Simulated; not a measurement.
**GaH2+ (triplet): one geometry, many settings at distance Ga1–H2 = 3.258 Å**

Aim: run GaH2+ (triplet) at one geometry under a spread of methods and options, and see what each costs and gives.

Program: an electronic-structure code, Gaussian basis. Level of theory: the settings change from run to run. These are calculated values, not measurements.

24 further runs of the same task are left out: 3 for a known fault of the program, 16 that didn't finish, 5 set aside as unsound or not needed.

## 1. The system

The geometry derives from a PBE0/def2-TZVP stationary point (not a proven minimum). One bond is set to the value named and the two fragments are kept rigid. No spin-orbit coupling is included. The filled d shell of Ga may be among the frozen orbitals whatever the setting's name suggests; the logs give the count.

3 atoms, charge 1, spin multiplicity 3.

Atoms are counted from 1 here; the program's logs count them from 0.

Bond lengths: Ga1–H3 1.768 Å.

Geometry (Å):

```
Ga    0.00000   -0.01229   -0.05716
H     0.00000    1.90079    2.58001
H     0.00000   -1.05054    1.37406
```

## 2. BCCD on ROHF/STO-3G

in.yaml reads:

```yaml
crystal:
  periodic: [false, false, false]
  atoms:
    - {symbol: Ga, position_ang: [0.000000, -0.012291, -0.057162]}
    - {symbol: H, position_ang: [0.000000, 1.900789, 2.580012]}
    - {symbol: H, position_ang: [0.000000, -1.050543, 1.374064]}
basis:
  gaussian: {orbitals: STO-3G}
total_charge: 1
magnetization: {spin_polarized: false, initial_magnetization: 2}
correlation: {method: bccd, electrons: valence, diis_vectors: 1}
```

The run is started by

```
dft run in.yaml --threads 1 --pin off --events-out ev --progress --plain --max-ram 2393MiB
```

The log of the run, shortened:

```text
Functional definition: HF
  name "HF"
  cite "Fock, Z. Phys. 61, 126 (1930) doi:10.1007/BF01340294"
  parent pbe
[...]
192 factors; integrals over basis functions are off by at most 7.4e-5 eV
[...]
mean field -51749.03610831 eV, -1901.7420002240 hartree, gradient 5.1e-7 eV, S^2 2.000000; 18 other end points of the search recorded, 0 dependent functions left out
[...]
determinant -51749.03610831 eV, -1901.7420002240 hartree, with singles and doubles -51750.36824907 eV, -1901.7909554938 hartree
determinant -51748.91942345 eV, -1901.7377121345 hartree, with singles and doubles -51750.25836341 eV, -1901.7869172703 hartree
determinant -51748.91696140 eV, -1901.7376216556 hartree, with singles and doubles -51750.25626292 eV, -1901.7868400788 hartree
determinant -51748.63109344 eV, -1901.7271162021 hartree, with singles and doubles -51749.99734918 eV, -1901.7773251742 hartree
determinant -51749.03610831 eV, -1901.7420002240 hartree, with singles and doubles -51750.37135175 eV, -1901.7910695153 hartree
determinant -51748.91942345 eV, -1901.7377121345 hartree, with singles and doubles -51750.26210956 eV, -1901.7870549389 hartree
determinant -51748.91696140 eV, -1901.7376216556 hartree, with singles and doubles -51750.25999660 eV, -1901.7869772890 hartree
determinant -51748.63109344 eV, -1901.7271162021 hartree, with singles and doubles -51750.00053428 eV, -1901.7774422248 hartree
9 core orbitals not correlated: weight in the atoms' cores, before any rotation towards them, 0.999 or more for the frozen orbitals, at most 0.001 for the correlated occupied ones
reference -51749.03610831 eV, -1901.7420002240 hartree; 8, 6 occupied and 3, 5 virtual orbitals, 192 factors
second order -0.78480999 eV of doubles, -0.00077527 eV of singles
cycle   1  -1.33696160 eV  change   -1.7e-3 eV  update   2.6e-3
[...]
cycle  10  -1.33565842 eV  change    4.9e-6 eV  update   1.5e-5
Total energy: -51750.37176673 eV, -1901.7910847655 hartree
```

Wall time 3 s (1 thread of Intel Xeon Platinum 8259CL at 2.50GHz, shared host).

From the report: correlation -1.3357 eV; largest double amplitude 0.10.

## 3. NEVPT4(SD)(4,7)/cc-pVDZ

in.yaml, as its differences from that of step 2:

```diff
@@ -7,5 +7,7 @@
 basis:
-  gaussian: {orbitals: STO-3G}
+  gaussian: {orbitals: cc-pVDZ}
 total_charge: 1
 magnetization: {spin_polarized: false, initial_magnetization: 2}
-correlation: {method: bccd, electrons: valence, diis_vectors: 1}
+correlation: {method: fic_nevpt4_sd, electrons: outside_noble_gas, active_space: {window: {electrons: 4, orbitals: 7}}}
+accuracy: high
+scf: {lower_state_search: off}
```

Same command.

The log of the run, shortened:

```text
Functional definition: HF
  name "HF"
  cite "Fock, Z. Phys. 61, 126 (1930) doi:10.1007/BF01340294"
  parent pbe
[...]
704 factors; integrals over basis functions are off by at most 4.4e-9 eV
[...]
mean field -52354.24045323 eV, -1923.9828496773 hartree, gradient 4.7e-8 eV, S^2 2.000000; 0 other end points of the search recorded, 0 dependent functions left out
reference -52354.24045323 eV, -1923.9828496773 hartree; 17, 15 occupied and 20, 22 virtual orbitals, 704 factors
state -52355.43350114 eV, -1924.0266933796 hartree
state -52355.43350114 eV, -1924.0266933796 hartree; corrected -52355.67021212 eV, -1924.0353923474 hartree
Total energy: -52355.67021212 eV, -1924.0353923474 hartree
Checks for a lower state left out: stability, starts, cluster_reference, orbital_swaps, neighbouring_geometries, increment
```

Run time: 2.5 s. Hardware: 1 thread of Intel Xeon Platinum 8259CL at 2.50GHz, shared host.

From the report: 261 determinants; active occupations 1.92, 1.00, 0.99, 0.04, 0.02, 0.02, 0.00.

## 4. CCSD on ROHF/STO-3G

in.yaml reads:

```yaml
crystal:
  periodic: [false, false, false]
  atoms:
    - {symbol: Ga, position_ang: [0.000000, -0.012291, -0.057162]}
    - {symbol: H, position_ang: [0.000000, 1.900789, 2.580012]}
    - {symbol: H, position_ang: [0.000000, -1.050543, 1.374064]}
basis:
  gaussian: {orbitals: STO-3G}
total_charge: 1
magnetization: {spin_polarized: false, initial_magnetization: 2}
correlation: {method: ccsd, electrons: all}
accuracy: high
output: {forces: true}
```

Launched as before.

The log of the run, shortened:

```text
Functional definition: HF
  name "HF"
  cite "Fock, Z. Phys. 61, 126 (1930) doi:10.1007/BF01340294"
  parent pbe
[...]
228 factors; integrals over basis functions are off by at most 3.3e-9 eV
[...]
mean field -51749.03611855 eV, -1901.7420006003 hartree, gradient 1.8e-8 eV, S^2 2.000000; 17 other end points of the search recorded, 0 dependent functions left out
[...]
determinant -51749.03611855 eV, -1901.7420006003 hartree, with singles and doubles -51750.41222642 eV, -1901.7925716316 hartree
determinant -51748.91942839 eV, -1901.7377123159 hartree, with singles and doubles -51750.30288018 eV, -1901.7885532315 hartree
determinant -51748.91696636 eV, -1901.7376218379 hartree, with singles and doubles -51750.30079159 eV, -1901.7884764773 hartree
determinant -51748.63110100 eV, -1901.7271164797 hartree, with singles and doubles -51750.04994709 eV, -1901.7792581120 hartree
[...]
determinant -51748.91696636 eV, -1901.7376218379 hartree, with singles and doubles -51750.30397329 eV, -1901.7885934024 hartree
determinant -51748.63110100 eV, -1901.7271164797 hartree, with singles and doubles -51750.05231885 eV, -1901.7793452723 hartree
reference -51749.03611855 eV, -1901.7420006003 hartree; 17, 15 occupied and 3, 5 virtual orbitals, 228 factors
second order -0.82264124 eV of doubles, -0.00256206 eV of singles
cycle   1  -1.37872131 eV  change    4.8e-7 eV  update   6.8e-6
[...]
cycle  74  -1.37872235 eV  change  -4.9e-10 eV  update   3.9e-9
[...]
Total energy: -51750.41484091 eV, -1901.7926677123 hartree
Atom 0 at     0.000000    -0.012291    -0.057162 Å, force     0.000000    -0.904233     1.420114 eV/Å
Atom 1 at     0.000000     1.900789     2.580012 Å, force    -0.000000    -0.036756    -0.076101 eV/Å
Atom 2 at     0.000000    -1.050543     1.374064 Å, force    -0.000000     0.940989    -1.344013 eV/Å
Dipole moment:    -0.000000    -0.184979     0.155020 e Å
```

Wall time 12 s (1 thread of Intel Xeon Platinum 8259CL at 2.50GHz, shared host).

From the report: correlation -1.3787 eV; T1 0.006; largest double amplitude 0.10.

## 5. CCSDT(Q)/6-31G*

in.yaml, as its differences from that of step 4:

```diff
@@ -7,7 +7,7 @@
 basis:
-  gaussian: {orbitals: STO-3G}
+  gaussian: {orbitals: "6-31G*"}
 total_charge: 1
 magnetization: {spin_polarized: false, initial_magnetization: 2}
-correlation: {method: ccsd, electrons: all}
-accuracy: high
-output: {forces: true}
+hamiltonian: {xc: {name: PBE0}}
+correlation: {method: ccsdt_q, electrons: outside_noble_gas, diis_vectors: 12}
+scf: {lower_state_search: off}
```

Launched as before.

The log of the run, shortened:

```text
Functional definition: PBE0
  name "PBE0"
  cite "Adamo & Barone, J. Chem. Phys. 110, 6158 (1999) doi:10.1063/1.478522"
  cite "Perdew, Burke & Ernzerhof, Phys. Rev. Lett. 77, 3865 (1996) doi:10.1103/PhysRevLett.77.3865"
  parent pbe
[...]
614 factors; integrals over basis functions are off by at most 1.5e-7 eV
[...]
mean field -52384.01246468 eV, -1925.0769509181 hartree, gradient 2.8e-6 eV, S^2 2.000000; 0 other end points of the search recorded, 0 dependent functions left out
14 core orbitals not correlated: weight in the atoms' cores, before any rotation towards them, 0.999 or more for the frozen orbitals, at most 0.001 for the correlated occupied ones
reference -52347.10230809 eV, -1923.7205276820 hartree; 3, 1 occupied and 22, 24 virtual orbitals, 614 factors
second order -0.80881772 eV of doubles, -0.22702572 eV of singles
cycle   1  -1.28025636 eV  change   -2.4e-1 eV  update   5.2e-2
[...]
cycle  13  -1.42685482 eV  change    1.6e-7 eV  update   4.3e-7
perturbative correction -0.00000958 eV, -0.0000003519 hartree
Total energy: -52348.52917249 eV, -1923.7729639815 hartree
Checks for a lower state left out: stability, starts, cluster_reference, orbital_swaps, neighbouring_geometries, increment
```

Run time: 3 s. Hardware: 1 thread of Intel Xeon Platinum 8259CL at 2.50GHz, shared host.

From the report: correlation -1.4269 eV; T1 0.045; largest double amplitude 0.10. The orbitals are Kohn-Sham ones, so correlation energy and T1 don't compare with those on Hartree-Fock orbitals.

## 6. CCSDT on ROHF/cc-pVTZ

in.yaml reads:

```yaml
crystal:
  periodic: [false, false, false]
  atoms:
    - {symbol: Ga, position_ang: [0.000000, -0.012291, -0.057162]}
    - {symbol: H, position_ang: [0.000000, 1.900789, 2.580012]}
    - {symbol: H, position_ang: [0.000000, -1.050543, 1.374064]}
basis:
  gaussian: {orbitals: cc-pVTZ}
total_charge: 1
magnetization: {spin_polarized: false, initial_magnetization: 2}
hamiltonian: {pseudopotentials: {relativity: scalar}}
correlation: {method: ccsdt, electrons: outside_noble_gas}
```

Launched as before.

The log of the run, shortened:

```text
Functional definition: HF
  name "HF"
  cite "Fock, Z. Phys. 61, 126 (1930) doi:10.1007/BF01340294"
  parent pbe
[...]
787 factors; integrals over basis functions are off by at most 1.3e-7 eV
[...]
mean field -52765.41032032 eV, -1939.0930635922 hartree, gradient 1.8e-6 eV, S^2 2.000000; 2 other end points of the search recorded, 0 dependent functions left out
14 core orbitals not correlated: weight in the atoms' cores, before any rotation towards them, 0.999 or more for the frozen orbitals, at most 0.001 for the correlated occupied ones
reference -52765.41032032 eV, -1939.0930635922 hartree; 3, 1 occupied and 54, 56 virtual orbitals, 787 factors
second order -1.03265062 eV of doubles, -0.13501160 eV of singles
cycle   1  -1.39501405 eV  change   -2.2e-1 eV  update   5.0e-2
[...]
cycle  14  -1.55983290 eV  change    1.0e-7 eV  update   4.1e-7
Total energy: -52766.97015322 eV, -1939.1503863939 hartree
Relativity: scalar
```

Run time: 11 s. Hardware: 1 thread of Intel Xeon Platinum 8259CL at 2.50GHz, shared host; peak memory 0.35 GiB.

From the report: correlation -1.5598 eV; T1 0.037; largest double amplitude 0.10.

## 7. The runs in one table

```tsv
level	correlated	functions	energy (eV)	time
BCCD on ROHF/STO-3G	valence	20	-51750.3718	3 s
NEVPT4(SD)(4,7)/cc-pVDZ	outside noble gas	37	-52355.6702	2.5 s
CCSD on ROHF/STO-3G	all	20	-51750.4148	12 s
CCSDT(Q)/6-31G* (on PBE0 orbitals)	outside noble gas	39	-52348.5292	3 s
CCSDT on ROHF/cc-pVTZ (relativity set)	outside noble gas	71	-52766.9702	11 s
```

## 8. Results

| quantity | value |
| --- | --- |
| runs | 5 |
| quickest | NEVPT4(SD)(4,7)/cc-pVDZ, 2.5 s |
| slowest | CCSD on ROHF/STO-3G, 12 s |

**Reading.** Total energies in different bases, with other cores or another treatment of relativity can't be set against each other. CCSD on ROHF/STO-3G took 5 times as long as NEVPT4(SD)(4,7)/cc-pVDZ; the jobs differ in more than the method.
